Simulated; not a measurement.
# MnPt: tests of the settings, part 2 of 3

Aim, for MnPt: see how the k-point mesh on the displaced cell moves the results.

DFT PBE, scalar-relativistic, plane waves, PAW. The steps go on from the part before.

### 4 K-point mesh on the displaced cell: 2×2×2

input.yaml reads:

```yaml
crystal:
  lattice:
    - [2.8526441813, -0.0360422584, 0.0032506277]
    - [-0.0360422584, 2.8012403509, 0.0250224587]
    - [0.004203992, 0.032361201, 3.7115286189]
  atoms:
    - { symbol: Mn, position: [-0.015999928, -0.0196629723, -0.0121851245], spin: 4.06 }
    - { symbol: Pt, position: [0.4784254673, 0.4818272248, 0.5178231111], spin: 0.4 }
basis:
  ecutwfc: 420
kpoints:
  mp_grid: { grid: [2, 2, 2] }
hamiltonian:
  xc: pbe
scf:
  occupations: { method: gaussian, width: 0.1 }
output:
  forces: true
  stress: true
  eigenvalues: true
  populations: true
magnetization:
  spin_polarized: true
```

Command:

```sh
> dft run input.yaml --threads 1 --pin off --max-ram 2560MiB --backend cpu --events-out ev --progress --plain --runs-dir out
```

The program printed:

```text
Warning: RAYON_NUM_THREADS=1 ignored (pool sized by the plan → 1); use --threads N
Engine: dft, aarch64-unknown-linux-gnu
Pseudopotentials: kind: paw
Pseudopotential: Mn, paw, valence charge 15, recommended cutoff 420 eV (normal), Mn.paw
Pseudopotential: Pt, paw, valence charge 18, recommended cutoff 420 eV (normal), Pt.paw
Functional definition: PBE
  parameter kappa = 0.804
  parameter beta = 0.06672455060314922
  exchange = pbe_x(kappa = kappa, mu = beta*pi^2/3)
  correlation = pbe_c(beta = beta)
Crystal: 2 atoms, lattice volume = 29.651 Å³
Basis set: ecut = 420 eV, 579 PW (Γ), exchange–correlation on 40×40×50 points (8 copies of the dense FFT grid, shifted against one another)
Bands: 23, of which v1, the nominal top of the filled ones, is band 17 counted from 1 (16 counted from 0)
Symmetry: 1 space group operations
Space group: P1 (ITA 1), of the structure as read, at distance tolerance 3.1e-5 Å
Magnetic group: BNS 1.1 (UNI 1), of the structure as read, at distance tolerance 3.1e-5 Å
k-points: 8
Non-local potential: Mn, projectors of the file, l = 0: 3, l = 1: 2, l = 2: 3, l = 3: 1
Non-local potential: Pt, projectors of the file, l = 0: 3, l = 1: 2, l = 2: 2, l = 3: 1
PAW form: soft (Blöchl's): semilocal exchange-correlation on the pseudo side does not see the compensation charge
PAW one-centre angular grid: Mn, 590 points (default); XC on 64 Gauss nodes
PAW one-centre angular grid: Pt, 590 points (default); XC on 64 Gauss nodes
Initial density: superposition of atomic densities (chi_scale 0.1, normalization cell)
Starting moments: Σ|m| = 4.46 μB on 2 of 2 sites
Initial wavefunctions: pseudopotential atomic-orbital guess
Functional: x = pbe(κ = 0.804, μ = 0.2195149727645171), c = pbe(β = 0.06672455060314922)
SCF iter   1: F=—  HF=-16420.316570 eV  |F-HF|=—  |Δ(HF+E_count)|=         —  Δρ=8.01e-2 (↑8.01e-2 ↓7.96e-2)  dr2=2.93e0  dr2_m=1.18e0  M=3.199 μB ∫|m|=3.270 μB  β_m=0.30  ethr=3.10e-3  ⟨swp⟩=4.6  Hψ=1320  notcnv=0
Mixer restart at iter 1: flushing history
preconditioner: auto → none  [metal: Δε(μ)=0.062 eV  Ē_g=8.926 eV  σ=0.100 eV  W_gap=0.34  n_scr=8 (ndim 8)  ℏωp=28.1 eV  f_vac=0.000  D(μ)=3.80/eV (n_scr^D=54)  sad-step TF]
SCF iter   2: F=—  HF=-16420.108220 eV  |F-HF|=—  |Δ(HF+E_count)|=   2.08e-1  Δρ=5.70e-2 (↑4.40e-2 ↓5.70e-2)  dr2=1.75e0  dr2_m=4.07e-1  M=3.275 μB ∫|m|=3.367 μB  β_m=0.56  ethr=3.10e-3  ⟨swp⟩=2.0  Hψ=574  notcnv=0  defer=20
SCF iter   3: F=—  HF=-16420.510581 eV  |F-HF|=—  |Δ(HF+E_count)|=   4.02e-1  Δρ=9.84e-2 (↑9.84e-2 ↓3.69e-2)  dr2=3.02e0  dr2_m=8.63e-1  M=2.547 μB ∫|m|=2.637 μB  β_m=0.38  ethr=3.10e-3  ⟨swp⟩=3.4  Hψ=863  notcnv=0  defer=21
SCF iter   4: F=—  HF=-16420.139688 eV  |F-HF|=—  |Δ(HF+E_count)|=   3.71e-1  Δρ=2.73e-2 (↑2.73e-2 ↓1.88e-2)  dr2=4.72e-2  dr2_m=1.28e-1  M=3.728 μB ∫|m|=3.773 μB  β_m=0.40  ethr=3.10e-3  ⟨swp⟩=2.4  Hψ=635  notcnv=0  defer=23
SCF iter   5: F=—  HF=-16420.149613 eV  |F-HF|=—  |Δ(HF+E_count)|=   9.92e-3  Δρ=2.47e-2 (↑2.47e-2 ↓1.64e-2)  dr2=3.92e-2  dr2_m=1.01e-1  M=3.848 μB ∫|m|=3.886 μB  β_m=0.70  ethr=1.43e-4  ⟨swp⟩=1.8  Hψ=524  notcnv=0  defer=23
SCF iter   6: F=—  HF=-16420.161253 eV  |F-HF|=—  |Δ(HF+E_count)|=   1.16e-2  Δρ=1.30e-2 (↑1.30e-2 ↓8.16e-3)  dr2=2.92e-2  dr2_m=2.43e-2  M=3.961 μB ∫|m|=3.997 μB  β_m=0.78  ethr=1.19e-4  ⟨swp⟩=2.1  Hψ=570  notcnv=0  defer=23
SCF iter   7: F=—  HF=-16420.168697 eV  |F-HF|=—  |Δ(HF+E_count)|=   7.44e-3  Δρ=7.92e-3 (↑7.92e-3 ↓5.27e-3)  dr2=9.91e-3  dr2_m=9.91e-3  M=3.985 μB ∫|m|=4.021 μB  β_m=0.89  ethr=8.86e-5  ⟨swp⟩=2.1  Hψ=490  notcnv=0  defer=23
SCF iter   8: F=—  HF=-16420.170246 eV  |F-HF|=—  |Δ(HF+E_count)|=   1.55e-3  Δρ=5.69e-3 (↑5.69e-3 ↓3.66e-3)  dr2=3.94e-3  dr2_m=5.22e-3  M=3.994 μB ∫|m|=4.030 μB  β_m=0.80  ethr=3.00e-5  ⟨swp⟩=1.4  Hψ=468  notcnv=0  defer=22
SCF iter   9: F=—  HF=-16420.170036 eV  |F-HF|=—  |Δ(HF+E_count)|=   2.10e-4  Δρ=3.67e-3 (↑3.67e-3 ↓2.47e-3)  dr2=1.05e-3  dr2_m=2.33e-3  M=3.998 μB ∫|m|=4.036 μB  β_m=0.90  ethr=1.19e-5  ⟨swp⟩=2.0  Hψ=468  notcnv=0  defer=22
SCF iter  10: F=—  HF=-16420.169964 eV  |F-HF|=—  |Δ(HF+E_count)|=   7.22e-5  Δρ=9.21e-4 (↑9.21e-4 ↓5.59e-4)  dr2=9.52e-5  dr2_m=1.30e-4  M=4.003 μB ∫|m|=4.041 μB  β_m=0.86  ethr=3.18e-6  ⟨swp⟩=2.2  Hψ=570  notcnv=0  defer=22
SCF iter  11: F=—  HF=-16420.169947 eV  |F-HF|=—  |Δ(HF+E_count)|=   1.69e-5  Δρ=8.62e-5 (↑6.07e-5 ↓8.62e-5)  dr2=2.13e-6  dr2_m=9.73e-7  M=4.003 μB ∫|m|=4.041 μB  β_m=0.83  ethr=2.88e-7  ⟨swp⟩=2.4  Hψ=557  notcnv=0  defer=22
SCF iter  12: F=—  HF=-16420.169956 eV  |F-HF|=—  |Δ(HF+E_count)|=   9.75e-6  Δρ=8.40e-5 (↑8.40e-5 ↓2.98e-5)  dr2=1.98e-6  dr2_m=5.16e-7  M=4.002 μB ∫|m|=4.040 μB  β_m=0.67  ethr=6.44e-9  ⟨swp⟩=2.0  Hψ=588  notcnv=0  defer=22
SCF iter  13: F=—  HF=-16420.169956 eV  |F-HF|=—  |Δ(HF+E_count)|=   4.13e-7  Δρ=1.28e-5 (↑1.28e-5 ↓6.15e-6)  dr2=2.34e-8  dr2_m=1.98e-8  M=4.003 μB ∫|m|=4.041 μB  β_m=0.70  ethr=5.99e-9  ⟨swp⟩=2.1  Hψ=522  notcnv=0  defer=22
SCF iter  14: F=-16420.169956 eV  HF=-16420.169956 eV  |F-HF|=2.61e-8  |Δ(HF+E_count)|=   9.82e-9  Δρ=6.05e-6 (↑6.05e-6 ↓4.84e-6)  dr2=3.18e-8  dr2_m=2.07e-9  M=4.003 μB ∫|m|=4.041 μB  ethr=7.10e-11  ⟨swp⟩=5.8  Hψ=1376  notcnv=0
SCF 1 converged in 14 iterations: F = -16420.169956 eV  dr2 = 3.18e-8
Initial density: read from a saved state, or passed on in memory by an earlier SCF of this step, an earlier step, the calling program or the single point that the run made first
Starting moments: Σ|m| = 4.46 μB on 2 of 2 sites; this step starts from the density that it was given
Initial wavefunctions: those read from a saved state, or passed on in memory by an earlier step or the calling program
iter 1 solved again at ethr=9.63e-11 eV; its pass at ethr=3.03e-6 eV (dr2=3.18e-8 eV) is discarded
SCF iter   1: F=—  HF=-16420.169956 eV  |F-HF|=—  |Δ(HF+E_count)|=         —  Δρ=6.05e-6 (↑6.05e-6 ↓4.84e-6)  dr2=3.18e-8  dr2_m=2.07e-9  M=4.003 μB ∫|m|=4.041 μB  ethr=9.63e-11  ⟨swp⟩=1.0  Hψ=1822  notcnv=0
preconditioner: auto → none  [insulator: Δε(μ)=0.152 eV  Ē_g=9.041 eV  σ=0.100 eV  W_gap=0.71  n_scr=8 (ndim 8)  ℏωp=28.1 eV  f_vac=0.000  D(μ)=1.52/eV (n_scr^D=14)  ε∞_Penn≈10.7]
SCF iter   2: F=—  HF=-16420.631040 eV  |F-HF|=—  |Δ(HF+E_count)|=   4.61e-1  Δρ=1.31e-1 (↑1.31e-1 ↓3.39e-2)  dr2=7.07e0  dr2_m=7.53e-1  M=3.367 μB ∫|m|=3.370 μB  ethr=3.03e-6  ⟨swp⟩=1.4  Hψ=2020  notcnv=0
SCF iter   3: F=—  HF=-16420.118921 eV  |F-HF|=—  |Δ(HF+E_count)|=   5.12e-1  Δρ=1.44e-2 (↑1.44e-2 ↓4.47e-3)  dr2=4.69e-2  dr2_m=1.97e-2  M=2.864 μB ∫|m|=2.898 μB  ethr=3.10e-6  ⟨swp⟩=1.1  Hψ=1231  notcnv=0
an SCF towards the filling of the open d shells in which the orbitals that avoid the neighbouring atoms hold both spins ahead of the others, with the run's symmetry operations kept, reached no lower state that the run goes on to. This is no proof of a minimum
SCF converged after 14 iterations
Magnetization: 4.0026 μB (18.5013 up, 14.4987 down)
Absolute magnetization: 4.0412 μB (∫|ρ↑−ρ↓|, with the PAW one-centre terms)
Spin contamination: 0.0447 ħ² per cell (⟨S²⟩ above its minimum at these occupations)
Per-site moments (μB) at R_I (Å): [(3.2948987106652865, 1.076345879683138), (0.5259715773081037, 1.076345879683138)]
Free energy (F): -16420.169956 eV
Harris-Foulkes:  -16420.169956 eV  (|F-HF|=2.61e-8)
Internal energy: -16420.162335 eV  (E = F + TS)
E sigma→0 (E₀):  -16420.166146 eV
Entropy (-TS):   -0.007621 eV (-3.810 meV/atom)
Fermi energy:    19.112473 eV
--- Per-component energies (eV) ---
  E_band       = -378.538578
  E_kinetic    = 940.018591
  E_local      = -3378.942096  (includes V_loc(G=0)·N_el)
  E_nonlocal   = 445.686941
  E_hartree    = 1325.914525
  E_xc         = -374.427503
  E_vxc        = -446.927313  (∫ρ·V_xc dr)
  E_paw        = -10756.341056  (= ΣΔE_a)
  E_vpaw       = -590.207989  (= ΣTr[D̂ρ^β])
  E_aug_tail   = 0.000194  (compensation charges beyond the density's cutoff)
  E_ewald      = -4622.071930
  E_smearing   = -0.007621  (= −TS)
  E_closure    = 0.000000  (closes the sum)
  Σ components = -16420.169956   (vs F -16420.169956, Δ=0.00e0)
--- Forces (eV/Å), atoms counted from 1 ---
  atom   1  Mn    -0.07163253    -0.03546908     1.19323723
  atom   2  Pt     0.07163082     0.03546885    -1.19324058
  max |Σ_I F_I| component: 3.35e-6 eV/Å
--- Stress (GPa, compression-positive) ---
        6.347889      -1.053036      -0.197786
       -1.053026       7.734397       1.244743
       -0.197785       1.244752      14.332810
  P = ⅓ Tr σ = 9.4717 GPa (94.717 kbar)
--- Band table (eV; the first three rows and the last of 16) ---
  k-point 0 ↑: bands = ["-79.6417", "-61.5499", "-33.9471", "-33.9155", "-33.6583", "-30.3141", "-30.2236", "-30.2105", "9.8432", "12.9071", "13.1031", "15.8264", "16.0928", "16.7061", "17.1450", "17.8077", "18.6437", "19.0277", "19.2707", "21.9300", "28.9580", "29.3902", "30.0867"]
  k-point 1 ↑: bands = ["-79.6416", "-61.5499", "-33.9451", "-33.9139", "-33.6575", "-30.3285", "-30.2260", "-30.2123", "11.6373", "13.3406", "13.7525", "16.0322", "16.5061", "16.6166", "16.8079", "17.4999", "17.6039", "17.6410", "17.7074", "18.1351", "33.9040", "34.0686", "34.4596"]
  k-point 2 ↑: bands = ["-79.6319", "-61.5392", "-34.1407", "-33.9243", "-33.6309", "-30.3492", "-30.3022", "-30.2057", "12.9933", "14.5729", "14.7851", "15.1183", "16.0042", "16.3694", "16.4935", "16.8755", "17.5636", "17.9123", "19.7434", "20.2953", "29.3771", "29.8670", "31.3136"]
  k-point 7 ↓: bands = ["-79.2950", "-57.8954", "-33.6706", "-33.6231", "-33.3547", "-26.8219", "-26.7807", "-26.6612", "13.5923", "14.6176", "14.7469", "17.5102", "18.1343", "18.2562", "18.3266", "19.4508", "21.2201", "22.0843", "26.1408", "26.3937", "26.6545", "28.1059", "28.2298"]
--- Löwdin populations: 2 sites ---
  site symbol       q [e]    m [muB]
     0     Mn     14.4229     3.3979
     1     Pt     17.5847     0.5089
  spilling = 0.030071 (of n_electrons = 33.000000)
```

Wall time 6.3 s (1 thread of Arm Neoverse V1, shared host); peak memory 0.3 GiB.

This run gives -8210.0831 eV/atom at zero smearing, pressure 9.47 GPa, largest force 1.196 eV/Å and no gap on the mesh. Site moments in spheres: Mn +3.29, Pt +0.53 μB; cell moment 4.00 μB.

### 5 K-point mesh on the displaced cell set to 4×4×4

Edit input.yaml of step 4 so:

```diff
@@ -11,3 +11,3 @@
 kpoints:
-  mp_grid: { grid: [2, 2, 2] }
+  mp_grid: { grid: [4, 4, 4] }
 hamiltonian:
```

Command:

```sh
> dft run input.yaml --threads 1 --pin off --max-ram 2560MiB --backend cpu --events-out ev --progress --plain --runs-dir out
```

The program printed:

```text
Warning: RAYON_NUM_THREADS=1 ignored (pool sized by the plan → 1); use --threads N
Engine: dft, aarch64-unknown-linux-gnu
Pseudopotentials: kind: paw
Pseudopotential: Mn, paw, valence charge 15, recommended cutoff 420 eV (normal), Mn.paw
Pseudopotential: Pt, paw, valence charge 18, recommended cutoff 420 eV (normal), Pt.paw
Functional definition: PBE
  parameter kappa = 0.804
  parameter beta = 0.06672455060314922
  exchange = pbe_x(kappa = kappa, mu = beta*pi^2/3)
  correlation = pbe_c(beta = beta)
Crystal: 2 atoms, lattice volume = 29.651 Å³
Basis set: ecut = 420 eV, 579 PW (Γ), exchange–correlation on 40×40×50 points (8 copies of the dense FFT grid, shifted against one another)
Bands: 23, of which v1, the nominal top of the filled ones, is band 17 counted from 1 (16 counted from 0)
Symmetry: 1 space group operations
Space group: P1 (ITA 1), of the structure as read, at distance tolerance 3.1e-5 Å
Magnetic group: BNS 1.1 (UNI 1), of the structure as read, at distance tolerance 3.1e-5 Å
k-points: 36 of 64 (time reversal used)
Non-local potential: Mn, projectors of the file, l = 0: 3, l = 1: 2, l = 2: 3, l = 3: 1
Non-local potential: Pt, projectors of the file, l = 0: 3, l = 1: 2, l = 2: 2, l = 3: 1
PAW form: soft (Blöchl's): semilocal exchange-correlation on the pseudo side does not see the compensation charge
PAW one-centre angular grid: Mn, 590 points (default); XC on 64 Gauss nodes
PAW one-centre angular grid: Pt, 590 points (default); XC on 64 Gauss nodes
Initial density: superposition of atomic densities (chi_scale 0.1, normalization cell)
Starting moments: Σ|m| = 4.46 μB on 2 of 2 sites
Initial wavefunctions: pseudopotential atomic-orbital guess
Functional: x = pbe(κ = 0.804, μ = 0.2195149727645171), c = pbe(β = 0.06672455060314922)
SCF iter   1: F=—  HF=-16422.150947 eV  |F-HF|=—  |Δ(HF+E_count)|=         —  Δρ=4.52e-2 (↑3.76e-2 ↓4.52e-2)  dr2=2.24e0  dr2_m=3.67e-2  M=4.028 μB ∫|m|=4.062 μB  β_m=0.30  ethr=3.10e-3  ⟨swp⟩=4.3  Hψ=6012  notcnv=0
Mixer restart at iter 1: flushing history
preconditioner: auto → none  [metal: Δε(μ)=0.032 eV  Ē_g=9.157 eV  σ=0.100 eV  W_gap=0.18  n_scr=8 (ndim 8)  ℏωp=28.1 eV  f_vac=0.000  D(μ)=1.42/eV (n_scr^D=14)  sad-step TF]
SCF iter   2: F=—  HF=-16422.174611 eV  |F-HF|=—  |Δ(HF+E_count)|=   2.37e-2  Δρ=3.31e-2 (↑2.59e-2 ↓3.31e-2)  dr2=1.22e0  dr2_m=1.66e-2  M=4.074 μB ∫|m|=4.121 μB  β_m=0.63  ethr=3.10e-3  ⟨swp⟩=2.0  Hψ=2578  notcnv=0  defer=97
SCF iter   3: F=—  HF=-16422.460425 eV  |F-HF|=—  |Δ(HF+E_count)|=   2.86e-1  Δρ=3.96e-2 (↑3.96e-2 ↓1.54e-2)  dr2=9.36e-1  dr2_m=4.59e-2  M=4.103 μB ∫|m|=4.180 μB  β_m=0.46  ethr=3.10e-3  ⟨swp⟩=3.4  Hψ=3401  notcnv=0  defer=99
SCF iter   4: F=—  HF=-16422.320446 eV  |F-HF|=—  |Δ(HF+E_count)|=   1.40e-1  Δρ=7.31e-3 (↑7.31e-3 ↓4.37e-3)  dr2=9.81e-3  dr2_m=5.47e-3  M=4.174 μB ∫|m|=4.256 μB  β_m=0.58  ethr=2.84e-3  ⟨swp⟩=2.1  Hψ=2683  notcnv=0  defer=103
SCF iter   5: F=—  HF=-16422.330600 eV  |F-HF|=—  |Δ(HF+E_count)|=   1.02e-2  Δρ=2.86e-3 (↑2.86e-3 ↓2.13e-3)  dr2=2.30e-3  dr2_m=1.13e-3  M=4.181 μB ∫|m|=4.270 μB  β_m=0.65  ethr=2.97e-5  ⟨swp⟩=2.0  Hψ=3089  notcnv=0  defer=101
SCF iter   6: F=—  HF=-16422.334016 eV  |F-HF|=—  |Δ(HF+E_count)|=   3.42e-3  Δρ=1.64e-3 (↑1.64e-3 ↓8.21e-4)  dr2=1.31e-3  dr2_m=1.58e-4  M=4.184 μB ∫|m|=4.279 μB  β_m=0.65  ethr=6.97e-6  ⟨swp⟩=2.0  Hψ=2249  notcnv=0  defer=101
SCF iter   7: F=—  HF=-16422.334390 eV  |F-HF|=—  |Δ(HF+E_count)|=   3.74e-4  Δρ=5.50e-4 (↑5.50e-4 ↓4.11e-4)  dr2=1.86e-4  dr2_m=2.34e-5  M=4.182 μB ∫|m|=4.279 μB  β_m=0.65  ethr=3.96e-6  ⟨swp⟩=2.2  Hψ=2166  notcnv=0  defer=101
SCF iter   8: F=—  HF=-16422.334458 eV  |F-HF|=—  |Δ(HF+E_count)|=   6.79e-5  Δρ=2.05e-4 (↑2.05e-4 ↓2.01e-4)  dr2=5.07e-6  dr2_m=1.02e-5  M=4.179 μB ∫|m|=4.277 μB  β_m=0.83  ethr=5.63e-7  ⟨swp⟩=2.0  Hψ=2260  notcnv=0  defer=101
SCF iter   9: F=—  HF=-16422.334473 eV  |F-HF|=—  |Δ(HF+E_count)|=   1.53e-5  Δρ=1.06e-4 (↑1.06e-4 ↓3.27e-5)  dr2=5.78e-6  dr2_m=5.07e-7  M=4.178 μB ∫|m|=4.277 μB  β_m=0.76  ethr=1.54e-8  ⟨swp⟩=2.1  Hψ=2454  notcnv=0  defer=101
SCF iter  10: F=—  HF=-16422.334472 eV  |F-HF|=—  |Δ(HF+E_count)|=   9.69e-7  Δρ=2.30e-5 (↑2.30e-5 ↓1.23e-5)  dr2=2.98e-7  dr2_m=3.06e-8  M=4.178 μB ∫|m|=4.277 μB  β_m=0.86  ethr=1.54e-8  ⟨swp⟩=1.9  Hψ=1978  notcnv=0  defer=101
SCF iter  11: F=—  HF=-16422.334473 eV  |F-HF|=—  |Δ(HF+E_count)|=   5.44e-8  Δρ=4.77e-6 (↑4.77e-6 ↓2.85e-6)  dr2=7.19e-9  dr2_m=2.70e-9  M=4.178 μB ∫|m|=4.277 μB  β_m=0.93  ethr=9.02e-10  ⟨swp⟩=2.2  Hψ=2159  notcnv=0  defer=101
SCF iter  12: F=-16422.334473 eV  HF=-16422.334473 eV  |F-HF|=8.77e-10  |Δ(HF+E_count)|=   2.17e-9  Δρ=1.05e-6 (↑1.05e-6 ↓8.56e-7)  dr2=1.01e-9  dr2_m=5.00e-11  M=4.178 μB ∫|m|=4.277 μB  ethr=2.18e-11  ⟨swp⟩=5.5  Hψ=6060  notcnv=0
SCF 1 converged in 12 iterations: F = -16422.334473 eV  dr2 = 1.01e-9
SCF converged after 12 iterations
Magnetization: 4.1781 μB (18.5890 up, 14.4110 down)
Absolute magnetization: 4.2778 μB (∫|ρ↑−ρ↓|, with the PAW one-centre terms)
Spin contamination: 0.0876 ħ² per cell (⟨S²⟩ above its minimum at these occupations)
Per-site moments (μB) at R_I (Å): [(3.647397846238451, 1.076345879683138), (0.42570408560248046, 1.076345879683138)]
Free energy (F): -16422.334473 eV
Harris-Foulkes:  -16422.334473 eV  (|F-HF|=8.77e-10)
Internal energy: -16422.326757 eV  (E = F + TS)
E sigma→0 (E₀):  -16422.330615 eV
Entropy (-TS):   -0.007716 eV (-3.858 meV/atom)
Fermi energy:    19.150225 eV
--- Per-component energies (eV) ---
  E_band       = -378.826876
  E_kinetic    = 939.165520
  E_local      = -3382.705046  (includes V_loc(G=0)·N_el)
  E_nonlocal   = 446.614118
  E_hartree    = 1328.881515
  E_xc         = -374.760859
  E_vxc        = -447.362397  (∫ρ·V_xc dr)
  E_paw        = -10757.450268  (= ΣΔE_a)
  E_vpaw       = -592.302059  (= ΣTr[D̂ρ^β])
  E_aug_tail   = 0.000193  (compensation charges beyond the density's cutoff)
  E_ewald      = -4622.071930
  E_smearing   = -0.007716  (= −TS)
  E_closure    = 0.000000  (closes the sum)
  Σ components = -16422.334473   (vs F -16422.334473, Δ=0.00e0)
--- Forces (eV/Å), atoms counted from 1 ---
  atom   1  Mn    -0.08596750    -0.03659296     0.88711027
  atom   2  Pt     0.08596535     0.03659437    -0.88711237
  max |Σ_I F_I| component: 2.15e-6 eV/Å
--- Stress (GPa, compression-positive) ---
       -0.411301       0.561413      -0.586456
        0.561413       3.906771      -1.722187
       -0.586456      -1.722187       3.547469
  P = ⅓ Tr σ = 2.3476 GPa (23.476 kbar)
--- Band table (eV; the first three rows and the last of 72) ---
  k-point 0 ↑: bands = ["-79.4679", "-61.7297", "-33.6690", "-33.6566", "-33.6311", "-30.4576", "-30.4357", "-30.4089", "9.9225", "13.1428", "13.2308", "15.7833", "16.0670", "16.5709", "17.1777", "17.7993", "18.6567", "18.9524", "19.1552", "21.9400", "28.9242", "29.4040", "30.0869"]
  k-point 1 ↑: bands = ["-79.4679", "-61.7297", "-33.6678", "-33.6559", "-33.6303", "-30.4591", "-30.4367", "-30.4162", "10.6761", "13.4225", "13.4731", "16.0775", "16.1836", "16.3579", "17.3237", "17.4785", "18.3233", "18.4212", "18.4808", "19.1976", "30.9828", "31.6343", "32.5439"]
  k-point 2 ↑: bands = ["-79.4678", "-61.7297", "-33.6666", "-33.6553", "-33.6296", "-30.4607", "-30.4377", "-30.4234", "11.8641", "13.6689", "13.7657", "15.7843", "16.4874", "16.6777", "16.8627", "17.4421", "17.4733", "17.5212", "17.6721", "18.1257", "34.0144", "34.0407", "34.5456"]
  k-point 35 ↓: bands = ["-79.1796", "-57.6781", "-33.5081", "-33.4819", "-33.3031", "-26.6039", "-26.5614", "-26.4808", "13.7512", "14.6761", "14.8177", "17.4424", "18.0353", "18.4190", "18.5636", "19.5732", "21.3297", "22.2601", "26.2036", "26.5677", "26.8836", "28.0895", "28.2458"]
--- Löwdin populations: 2 sites ---
  site symbol       q [e]    m [muB]
     0     Mn     14.5374     3.8159
     1     Pt     18.0422     0.4181
  spilling = 0.012738 (of n_electrons = 33.000000)
```

It took 8.7 s on 1 thread of Arm Neoverse V1, shared host; peak memory 0.34 GiB.

Read-out: -8211.1653 eV/atom at zero smearing, pressure 2.35 GPa, largest force 0.892 eV/Å and no gap on the mesh. Site moments in spheres: Mn +3.65, Pt +0.43 μB; cell moment 4.18 μB.

(Part 2 of 3 ends here.)
